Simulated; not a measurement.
# H6PbCBr3N: properties at the relaxed cell

This session takes H6PbCBr3N and sets out to see whether it has a gap, which orbitals make up the states near it and how charge is shared, get the carriers' masses, compute the optical spectrum and repeat the electronic structure at other levels of theory.

Method: DFT PBEsol, scalar-relativistic, plane waves, PAW.

1 further run of the same task is left out (set aside as unsound or not needed).

## Step 1: Starting point

It takes space group Pm (No. 6, monoclinic). Conventional cell: a = 5.897 Å, b = 5.864 Å, c = 6.025 Å, α = 90.00°, β = 91.28°, γ = 90.00°. H (site symmetry 1) has 1 N at 1.05 Å in its first shell of neighbours. H (site symmetry m) has 1 N at 1.04 Å in its first shell of neighbours. Around H (site symmetry 1) lie 1 C at 1.10 Å. Around H (site symmetry m) lie 1 C at 1.10 Å. Around Pb (site symmetry m) lie 6 Br at 2.92 to 3.06 Å. C (site symmetry m) is surrounded by 3 H at 1.10 Å and 1 N at 1.48 Å. Br (site symmetry m) has 4 H at 2.41 to 3.05 Å and 2 Pb at 2.98 to 3.06 Å in its first shell of neighbours. Br (site symmetry m) has 1 H at 2.50 Å and 2 Pb at 2.96 Å in its first shell of neighbours. Only part of the 10 independent sites is listed.

As a file:

```xyz
12
Lattice="5.8964 0.0000 0.0699 0.0000 5.8642 0.0000 0.0634 0.0000 6.0245" Properties=species:S:1:pos:R:3 pbc="T T T"
H     1.4185    5.0180    6.0633
H     0.8242    0.0000    1.3739
H     4.8211    4.9621    0.1722
H     5.4865    0.0000    4.7620
H     4.8211    0.9021    0.1722
H     1.4185    0.8462    6.0633
Pb    2.7854    2.9321    2.9682
C     5.4114    0.0000    5.8574
Br    2.6160    2.9321    5.9459
Br    2.5081    0.0000    3.2224
Br    5.6844    2.9321    2.6486
N     0.8158    0.0000    0.3330
```

It goes back to an entry of the Materials Project, which need not be the stable form.

It is the result of an earlier relaxation at this level (volume 17.36 Å³/atom; gap on the mesh: 1.88 eV).

## Step 2: Electronic structure at the relaxed geometry

Contents of input.yaml:

```yaml
crystal:
  lattice:
    - [5.8963938066, 0.0, 0.0698566787]
    - [0.0, 5.8641848909, 0.0]
    - [0.0633954639, 0.0, 6.0244921432]
  atoms:
    - { symbol: H, position: [0.2297796231, 0.8557078889, 1.0037802784] }
    - { symbol: H, position: [0.1373534953, 0.0, 0.2264539353] }
    - { symbol: H, position: [0.8174318474, 0.8461625623, 0.0191054495] }
    - { symbol: H, position: [0.9221019303, 0.0, 0.7797550206] }
    - { symbol: H, position: [0.8174318474, 0.1538374377, 0.0191054495] }
    - { symbol: H, position: [0.2297796231, 0.1442921111, 1.0037802784] }
    - { symbol: Pb, position: [0.4671593395, 0.5, 0.4872704939] }
    - { symbol: C, position: [0.9074068639, 0.0, 0.9617424999] }
    - { symbol: Br, position: [0.4331109658, 0.5, 0.981938902] }
    - { symbol: Br, position: [0.4196566776, 0.0, 0.5300239466] }
    - { symbol: Br, position: [0.9594355667, 0.5, 0.4285099911] }
    - { symbol: "N", position: [0.1377862198, 0.0, 0.0536737547] }
basis:
  ecutwfc: 420
kpoints:
  mp_grid: { grid: [6, 6, 6] }
  band_path:
    path:
      - [0.0, 0.0, 0.0]
      - [0.0, -0.5, 0.0]
      - [0.0, -0.5, -0.5]
      - [0.0, 0.0, -0.5]
      - [0.0, 0.0, 0.0]
      - [-0.5, 0.0, -0.5]
      - [-0.5, -0.5, -0.5]
      - [0.0, -0.5, 0.0]
      - [-0.5, -0.5, 0.0]
      - [-0.5, 0.0, 0.0]
      - [0.0, 0.0, 0.0]
    npoints: 10
hamiltonian:
  xc: pbesol
scf:
  occupations: { method: gaussian, width: 0.02 }
  n_extra_bands: 30
output:
  forces: true
  stress: true
  eigenvalues: true
  populations: true
  dos: { projected: true, de: 0.02, nscf_kmesh: { grid: [9, 9, 9] } }
  bader: false
  write_density: true
  write_potential: true
  elf: true
  volumetric_format: npy
```

Command:

```bash
dft run input.yaml --threads 8 --pin off --max-ram 22528MiB --backend cpu --events-out ev --progress --plain --runs-dir out
```

The log of the run:

```text
Warning: RAYON_NUM_THREADS=8 ignored (pool sized by the plan → 8); use --threads N
scf.n_extra_bands = 30 over 25 filled bands (N_el = 50.0): the run solves 55 bands
Engine: dft, x86_64-unknown-linux-gnu
Pseudopotentials: kind: paw
Pseudopotential: H, paw, valence charge 1, recommended cutoff 420 eV (normal), H.paw
Pseudopotential: Pb, paw, valence charge 14, recommended cutoff 420 eV (normal), Pb.paw
Pseudopotential: C, paw, valence charge 4, recommended cutoff 420 eV (normal), C.paw
Pseudopotential: Br, paw, valence charge 7, recommended cutoff 420 eV (normal), Br.paw
Pseudopotential: N, paw, valence charge 5, recommended cutoff 420 eV (normal), N.paw
Functional definition: PBEsol
  exchange = pbesol_x
  correlation = pbesol_c
Crystal: 12 atoms, lattice volume = 208.286 Å³
Basis set: ecut = 420 eV, 4027 PW (Γ), exchange–correlation on 80×80×90 points (8 copies of the dense FFT grid, shifted against one another)
Bands: 55, of which v1, the nominal top of the filled ones, is band 25 counted from 1 (24 counted from 0)
Symmetry: 2 space group operations
Space group: Pm (ITA 6), of the structure as read, at distance tolerance 5.9e-5 Å
k-points: 80 of 216 (time reversal used)
Non-local potential: H, projectors of the file, l = 0: 2, l = 1: 1
Non-local potential: Pb, projectors of the file, l = 0: 2, l = 1: 2, l = 2: 2, l = 3: 2
Non-local potential: C, projectors of the file, l = 0: 2, l = 1: 2, l = 2: 1
Non-local potential: Br, projectors of the file, l = 0: 2, l = 1: 2, l = 2: 2
Non-local potential: N, projectors of the file, l = 0: 2, l = 1: 2, l = 2: 1
PAW form: soft (Blöchl's): semilocal exchange-correlation on the pseudo side does not see the compensation charge
PAW frozen core: Pb, regenerated for the run's functional, and the local potential with it (the file was generated under x = pbe(κ = 0.804, μ = 0.2195149727645171), c = pbe(β = 0.06672455060314922))
PAW frozen core: C, regenerated for the run's functional, and the local potential with it (the file was generated under x = pbe(κ = 0.804, μ = 0.2195149727645171), c = pbe(β = 0.06672455060314922))
PAW frozen core: Br, regenerated for the run's functional, and the local potential with it (the file was generated under x = pbe(κ = 0.804, μ = 0.2195149727645171), c = pbe(β = 0.06672455060314922))
PAW frozen core: N, regenerated for the run's functional, and the local potential with it (the file was generated under x = pbe(κ = 0.804, μ = 0.2195149727645171), c = pbe(β = 0.06672455060314922))
PAW one-centre angular grid: H, 110 points (default); XC on 64 Gauss nodes
PAW one-centre angular grid: Pb, 590 points (default); XC on 64 Gauss nodes
PAW one-centre angular grid: C, 110 points (default); XC on 64 Gauss nodes
PAW one-centre angular grid: Br, 110 points (default); XC on 64 Gauss nodes
PAW one-centre angular grid: N, 110 points (default); XC on 64 Gauss nodes
Initial density: superposition of atomic densities (neutral atoms: chi_scale 0, normalization atom), corrected by the library's trained network
Initial wavefunctions: pseudopotential atomic-orbital guess
Functional: x = pbesol(κ = 0.804, μ = 0.12345679012345678), c = pbesol(β = 0.046)
SCF iter   1: F=—  HF=-20689.679678 eV  |F-HF|=—  |Δ(HF+E_count)|=         —  Δρ=3.37e-3  dr2=1.76e-2  ethr=1.77e-3  ⟨swp⟩=6.6  Hψ=23917  notcnv=0  defer=1338
preconditioner: auto → Resta (q_TF=auto, 2.151 Å⁻¹)  ε∞=2.0  [insulator: Δε(μ)=1.875 eV  Ē_g=17.622 eV  σ=0.020 eV  W_gap=1.00  n_scr=32 (ndim 8)  ℏωp=17.8 eV  f_vac=0.090  D(μ)=0.00/eV (n_scr^D=0)  ε∞_Penn≈2.0]
SCF iter   2: F=—  HF=-20689.676750 eV  |F-HF|=—  |Δ(HF+E_count)|=   2.93e-3  Δρ=1.47e-3  dr2=3.34e-3  ethr=3.53e-5  ⟨swp⟩=2.0  Hψ=6794  notcnv=0  defer=1936
SCF iter   3: F=—  HF=-20689.677181 eV  |F-HF|=—  |Δ(HF+E_count)|=   4.32e-4  Δρ=4.89e-4  dr2=4.34e-4  ethr=6.68e-6  ⟨swp⟩=2.0  Hψ=4863  notcnv=0  defer=1936
SCF iter   4: F=—  HF=-20689.677257 eV  |F-HF|=—  |Δ(HF+E_count)|=   7.55e-5  Δρ=1.15e-4  dr2=2.68e-5  ethr=8.68e-7  ⟨swp⟩=2.0  Hψ=3967  notcnv=0  defer=1936
SCF iter   5: F=—  HF=-20689.677227 eV  |F-HF|=—  |Δ(HF+E_count)|=   2.94e-5  Δρ=3.55e-5  dr2=2.62e-6  ethr=5.36e-8  ⟨swp⟩=2.0  Hψ=4461  notcnv=0  defer=1936
SCF iter   6: F=—  HF=-20689.677231 eV  |F-HF|=—  |Δ(HF+E_count)|=   3.59e-6  Δρ=1.13e-5  dr2=3.36e-7  ethr=5.24e-9  ⟨swp⟩=2.0  Hψ=4464  notcnv=0  defer=1936
SCF iter   7: F=-20689.677231 eV  HF=-20689.677231 eV  |F-HF|=2.07e-8  |Δ(HF+E_count)|=   6.44e-7  Δρ=2.10e-6  dr2=1.15e-8  ethr=2.00e-10  ⟨swp⟩=22.1  Hψ=43266  notcnv=0
SCF 1 converged in 7 iterations: F = -20689.677231 eV  dr2 = 1.15e-8
NSCF: frozen V_eff on 101 k-points
NSCF: frozen V_eff on 205 k-points
SCF converged after 7 iterations
Free energy (F): -20689.677231 eV
Harris-Foulkes:  -20689.677231 eV  (|F-HF|=2.07e-8)
Internal energy: -20689.677231 eV  (E = F + TS)
E sigma→0 (E₀):  -20689.677231 eV
Fermi energy:    3.248086 eV
--- Per-component energies (eV) ---
  E_band       = -318.893060
  E_kinetic    = 990.311572
  E_local      = -3056.730212  (includes V_loc(G=0)·N_el)
  E_nonlocal   = 646.831175
  E_hartree    = 1071.543409
  E_xc         = -1162.077910
  E_vxc        = -645.768678  (∫ρ·V_xc dr)
  E_paw        = -17083.444908  (= ΣΔE_a)
  E_vpaw       = -396.616695  (= ΣTr[D̂ρ^β])
  E_aug_tail   = -0.007506  (compensation charges beyond the density's cutoff)
  E_ewald      = -2096.490979
  E_core_change = 0.388127  (= ΣΔE_core)
  E_smearing   = -0.000000  (= −TS)
  E_closure    = -0.000000  (closes the sum)
  Σ components = -20689.677231   (vs F -20689.677231, Δ=0.00e0)
--- Forces (eV/Å), atoms counted from 1 ---
  atom   1  H     -0.00005998     0.00002616    -0.00011787
  atom   2  H      0.00000425     0.00000000    -0.00004909
  atom   3  H     -0.00029004    -0.00012603    -0.00002820
  atom   4  H     -0.00039236    -0.00000000     0.00032170
  atom   5  H     -0.00029004     0.00012603    -0.00002820
  atom   6  H     -0.00005998    -0.00002616    -0.00011787
  atom   7  Pb    -0.00017285     0.00000000     0.00013259
  atom   8  C      0.00264170    -0.00000000    -0.00005561
  atom   9  Br     0.00017186     0.00000000    -0.00029290
  atom  10  Br    -0.00002390    -0.00000000    -0.00001040
  atom  11  Br     0.00014076    -0.00000000    -0.00016732
  atom  12  N     -0.00171753    -0.00000000     0.00037734
  max |Σ_I F_I| component: 4.81e-5 eV/Å
--- Stress (GPa, compression-positive) ---
       -0.003189       0.000000       0.001002
        0.000000      -0.003666       0.000000
        0.001003       0.000000      -0.002735
  P = ⅓ Tr σ = -0.0032 GPa (-0.032 kbar)
--- Band table (eV; the first three rows and the last of 80) ---
  k-point 0: bands = ["-17.2170", "-14.2011", "-14.1679", "-14.0722", "-14.0557", "-14.0427", "-12.0907", "-11.5410", "-11.2434", "-10.2320", "-6.7425", "-6.5884", "-4.7419", "-4.4687", "-2.4962", "-2.4716", "-1.5755", "-1.5661", "-1.3503", "0.2778", "0.4079", "0.5277", "0.6227", "0.8682", "0.9289", "6.1212", "7.3658", "7.5076", "7.7159", "8.0717", "8.2277", "8.3560", "9.1972", "9.4481", "9.8788", "10.5527", "10.5978", "11.2471", "11.2615", "11.9433", "12.1361", "12.5817", "12.9352", "13.1976", "13.5237", "14.1225", "14.2785", "14.7864", "15.0222", "15.5731", "15.6344", "15.9248", "15.9396", "16.3124", "16.5338"]
  k-point 1: bands = ["-17.2164", "-14.1941", "-14.1632", "-14.0723", "-14.0560", "-14.0427", "-12.0663", "-11.5872", "-11.2463", "-10.2303", "-6.7411", "-6.5796", "-4.7602", "-4.6415", "-2.4874", "-2.4701", "-1.5555", "-1.3986", "-1.0673", "0.2304", "0.3469", "0.5048", "0.6404", "0.8664", "0.9280", "6.2839", "6.9252", "7.5220", "7.7479", "7.9259", "8.3158", "8.4831", "9.2130", "9.2527", "9.9931", "10.5082", "10.6114", "11.1064", "11.1964", "11.8149", "11.8821", "12.6205", "12.6890", "13.3218", "13.7349", "13.8105", "14.3916", "14.7636", "15.0825", "15.2305", "15.4426", "15.7731", "15.8275", "16.4381", "16.5836"]
  k-point 2: bands = ["-17.2151", "-14.1862", "-14.1475", "-14.0727", "-14.0567", "-14.0427", "-11.9925", "-11.7062", "-11.2505", "-10.2273", "-6.7382", "-6.5622", "-4.9415", "-4.7613", "-2.4729", "-2.4671", "-1.5130", "-1.3010", "-0.2800", "0.1359", "0.2208", "0.4897", "0.6567", "0.8611", "0.9906", "5.6376", "6.7349", "7.5300", "7.6721", "7.9227", "8.6959", "8.8042", "9.1275", "9.4199", "9.9758", "10.2046", "10.4326", "11.1131", "11.1565", "11.5812", "11.8956", "12.2399", "12.2641", "12.7378", "13.3624", "13.9565", "14.1823", "14.7133", "14.8772", "15.0140", "15.4334", "16.2271", "16.4222", "17.0482", "17.3541"]
  k-point 79: bands = ["-17.2083", "-14.1181", "-14.0903", "-14.0752", "-14.0601", "-14.0463", "-11.9038", "-11.7610", "-11.4219", "-10.2669", "-6.6608", "-6.6009", "-6.2072", "-4.6996", "-2.5062", "-2.4391", "-0.4989", "-0.0846", "-0.0154", "0.3395", "0.4317", "0.7196", "1.1184", "1.1378", "2.3063", "4.1899", "4.2435", "4.4286", "7.4270", "8.6450", "8.7727", "9.2338", "9.4545", "9.6476", "10.1005", "10.4801", "10.6592", "10.7900", "11.2312", "11.6213", "12.3008", "12.3903", "12.8944", "13.0475", "13.0743", "13.5079", "14.2362", "14.5766", "14.9704", "15.3795", "15.4157", "15.5658", "15.6194", "16.0458", "16.2139"]
--- Löwdin populations: 12 sites ---
  site symbol       q [e]
     0      H      0.6778
     1      H      0.6657
     2      H      0.7801
     3      H      0.7736
     4      H      0.7801
     5      H      0.6778
     6     Pb     13.4872
     7      C      4.3630
     8     Br      7.3585
     9     Br      7.3774
    10     Br      7.3996
    11      N      5.3243
  spilling = 0.006701 (of n_electrons = 50.000000)
```

It took 90 s on 8 threads of Intel Xeon at 2.50GHz (Skylake/Cascade Lake), shared host; peak memory 1.9 GiB.

Per atom:

```
atom  Löwdin electrons
  H1              0.68
  H2              0.67
  H3              0.78
  H4              0.77
  H5              0.78
  H6              0.68
 Pb7             13.49
  C8              4.36
 Br9              7.36
Br10              7.38
Br11              7.40
 N12              5.32
```

The Löwdin counts miss 0.34 of the 50 electrons, which the atomic orbitals do not span, so they are no charges.

bands.tsv at the labelled points (eV, zero at the valence-band top; the bands nearest the gap):

```tsv
point	band 22	band 23	band 24	band 25	band 26	band 27	band 28	band 29
Γ	-1.78	-1.68	-1.44	-1.38	3.82	5.06	5.20	5.41
Z	-1.70	-1.59	-1.42	-1.09	2.85	4.85	5.26	5.36
D	-1.79	-1.61	-1.50	-0.65	2.25	2.43	5.05	5.53
B	-1.81	-1.64	-1.45	-1.16	2.61	4.72	5.22	5.30
Γ	-1.78	-1.68	-1.44	-1.38	3.82	5.06	5.20	5.41
A	-1.79	-1.65	-1.16	-0.57	2.31	2.47	4.90	5.14
E	-1.59	-1.19	-1.17	0.00	1.88	1.94	2.12	5.12
Z	-1.70	-1.59	-1.42	-1.09	2.85	4.85	5.26	5.36
C2	-1.80	-1.62	-1.15	-0.34	2.39	2.50	4.83	5.46
Y2	-1.74	-1.61	-1.50	-0.89	2.88	4.22	4.99	5.12
Γ	-1.78	-1.68	-1.44	-1.38	3.82	5.06	5.20	5.41
```

Highest filled and lowest empty level along the path:

```
distance (1/Å)  highest filled (eV)  lowest empty (eV)
          0.00                -1.38               3.82
          0.21                -1.37               4.09
          0.43                -1.22               3.15
          0.64                -1.07               2.81
          0.85                -0.90               2.57
          1.06                -0.65               2.25
          1.27                -0.96               2.31
          1.49                -1.14               2.56
          1.70                -1.24               2.90
          1.91                -1.38               4.03
          2.11                -1.38               3.82
          2.41                -1.32               3.95
          2.70                -0.83               2.58
          2.96                -0.55               2.27
          3.17                -0.36               2.00
          3.39                 0.00               1.88
          3.68                -0.75               2.25
          3.98                -1.06               2.76
          4.23                -1.06               2.81
          4.44                -0.80               2.55
          4.66                -0.34               2.39
          4.87                -0.69               2.56
          5.09                -0.87               2.83
          5.30                -1.07               3.18
          5.51                -1.39               3.96
          5.73                -1.38               3.82
```

Counts of states by energy window (eV from the valence-band top), total and by projection:

```csv
from,to,total,H 1s,Pb 6s,Pb 6p,C 2p,Br 4p
-8,-7,2.92,0.27,1.17,0.01,0.48,0.29
-7,-6,0.67,0.12,0.05,0.00,0.22,0.01
-6,-5,0.01,0.00,0.00,0.00,0.00,0.00
-5,-4,3.99,1.59,0.00,0.01,2.00,0.11
-4,-3,2.71,0.01,0.02,0.67,0.02,1.93
-3,-2,5.63,0.06,0.05,0.35,0.05,4.94
-2,-1,8.70,0.03,0.11,0.11,0.04,8.25
-1,0,0.97,0.00,0.17,0.05,0.00,0.73
0,1,0.00,0.00,0.00,0.00,0.00,0.00
1,2,0.03,0.00,0.00,0.02,0.00,0.00
2,3,1.61,0.00,0.01,1.22,0.00,0.17
3,4,1.66,0.05,0.02,1.08,0.01,0.29
4,5,2.55,0.28,0.01,1.20,0.05,0.44
5,6,4.28,1.06,0.00,0.57,0.18,0.29
6,7,4.91,1.05,0.00,0.09,0.21,0.09
```

A further 24 or so states lie below the table's range.

Density in a lattice plane of the grid's cell (edges 5.90 and 6.02 Å, at 0.000 of the third edge), which holds H and C and Br and N.

Ten even steps from ' ' (0.00 e/Å³) to '@' (3.67 e/Å³):
```
----------::..                        ::--======
::....                                ..::==++==
::                                      ::--++--
..                                      ..--++--
..                                        ..--::
                ..........                      
              ..::::--::::..                    
            ..::--::::::--::..                  
            ..::--..  ..::::..                  
            ..::--..  ..::::..                  
            ..::----::----::..                  
              ....::::::::..                    
                  ......                        
                                                
    ..--::..                                    
  ..--++==::                                    
  ::==****--..                                  
::==##@@@@++::                          ........
--++%%@@@@##--..                      ..::----::
==++##%%%%++::..                    ..::==++====
```
Columns run along the first of these edges and rows up along the second, over one cell in 24 and 20 even steps from the bottom left corner. Atoms in the plane (fractional): H at (0.14, 0.23), H at (0.92, 0.78), C at (0.91, 0.96), Br at (0.42, 0.53), N at (0.14, 0.05).

ELF in the same plane.

Ten even steps from '0' (0.00) to '9' (1.00):
```
677666641000000012454102
643343310000000001245566
852100000001100000258999
972000001344421000279999
972001256777764100169999
940014688888876410038999
300036888888888630002687
000257887424788762000011
000368884000388874100000
001367885000488874100000
000247888535888764100000
000014788888888753100000
011111367888877531000000
268863114677765310000000
389998300134431000000000
389998510001100000001000
478997520000000001233211
676446531000000012455544
884015652000000013567545
897447753100000013566213
```
Columns run along the first of these edges and rows up along the second, over one cell in 24 and 20 even steps from the bottom left corner. Atoms in the plane (fractional): H at (0.14, 0.23), H at (0.92, 0.78), C at (0.91, 0.96), Br at (0.42, 0.53), N at (0.14, 0.05).

Both are smooth fields of the valence electrons: close to the nuclei they are not physical.

Maxima of ELF outside the ion cores: 1.00 at H; 0.92 on the N–C line, 0.7 Å from N; 0.90 in the shell around Br, 0.9 Å from Br.

## Step 3: Seeking the band edges over the whole zone

input.yaml: that of step 2 with these lines changed.

```diff
@@ -22,16 +22,3 @@
   mp_grid: { grid: [6, 6, 6] }
-  band_path:
-    path:
-      - [0.0, 0.0, 0.0]
-      - [0.0, -0.5, 0.0]
-      - [0.0, -0.5, -0.5]
-      - [0.0, 0.0, -0.5]
-      - [0.0, 0.0, 0.0]
-      - [-0.5, 0.0, -0.5]
-      - [-0.5, -0.5, -0.5]
-      - [0.0, -0.5, 0.0]
-      - [-0.5, -0.5, 0.0]
-      - [-0.5, 0.0, 0.0]
-      - [0.0, 0.0, 0.0]
-    npoints: 10
+  band_path: { path: [VBM, CBM], npoints: 2 }
 hamiltonian:
@@ -40,13 +27,11 @@
   occupations: { method: gaussian, width: 0.02 }
-  n_extra_bands: 30
 output:
-  forces: true
-  stress: true
+  forces: false
+  stress: false
   eigenvalues: true
-  populations: true
-  dos: { projected: true, de: 0.02, nscf_kmesh: { grid: [9, 9, 9] } }
-  bader: false
-  write_density: true
-  write_potential: true
-  elf: true
-  volumetric_format: npy
+checkpoint:
+  read: start.run
+  write: ck
+  compress: false
+  write_wavefunctions: false
+  write_every: 100000
```

Command:

```bash
dft run input.yaml --threads 8 --pin off --max-ram 22528MiB --backend cpu --events-out ev --progress --plain --runs-dir out
```

The log of the run, shortened:

```text
Warning: checkpoint.read: basis.xc_grid differs: saved 2, current 1 (points along each axis for each point of the dense box; where the key is left out runs that use forces, runs that use the stress, dielectric runs by a finite field, finite-displacement phonons, runs of [...]
Warning: RAYON_NUM_THREADS=8 ignored (pool sized by the plan → 8); use --threads N
[...]
[... 3 set-up lines as earlier in the session ...]
[...]
NSCF: frozen V_eff on 80 k-points
NSCF: frozen V_eff on 54 k-points
NSCF: frozen V_eff on 7 k-points
NSCF: frozen V_eff on 26 k-points
NSCF: frozen V_eff on 27 k-points
NSCF: frozen V_eff on 17 k-points
NSCF: frozen V_eff on 27 k-points
NSCF: frozen V_eff on 6 k-points
NSCF: frozen V_eff on 20 k-points
NSCF: frozen V_eff on 10 k-points
NSCF: frozen V_eff on 26 k-points
NSCF: frozen V_eff on 14 k-points
NSCF: frozen V_eff on 6 k-points
NSCF: frozen V_eff on 4 k-points
NSCF: frozen V_eff on 3 k-points
SCF converged after 3 iterations
Free energy (F): -20689.677493 eV
[...]
E sigma→0 (E₀):  -20689.677493 eV
Fermi energy:    3.248106 eV
[...]
--- Band table (eV; the first three rows and the last of 80) ---
[...]
```

Run time: 53 s. Hardware: 8 threads of Intel Xeon at 2.50GHz (Skylake/Cascade Lake), shared host; peak memory 0.96 GiB.

start.run is the saved state of the run that this one goes on from.

(Continued in part 2 of 4.)
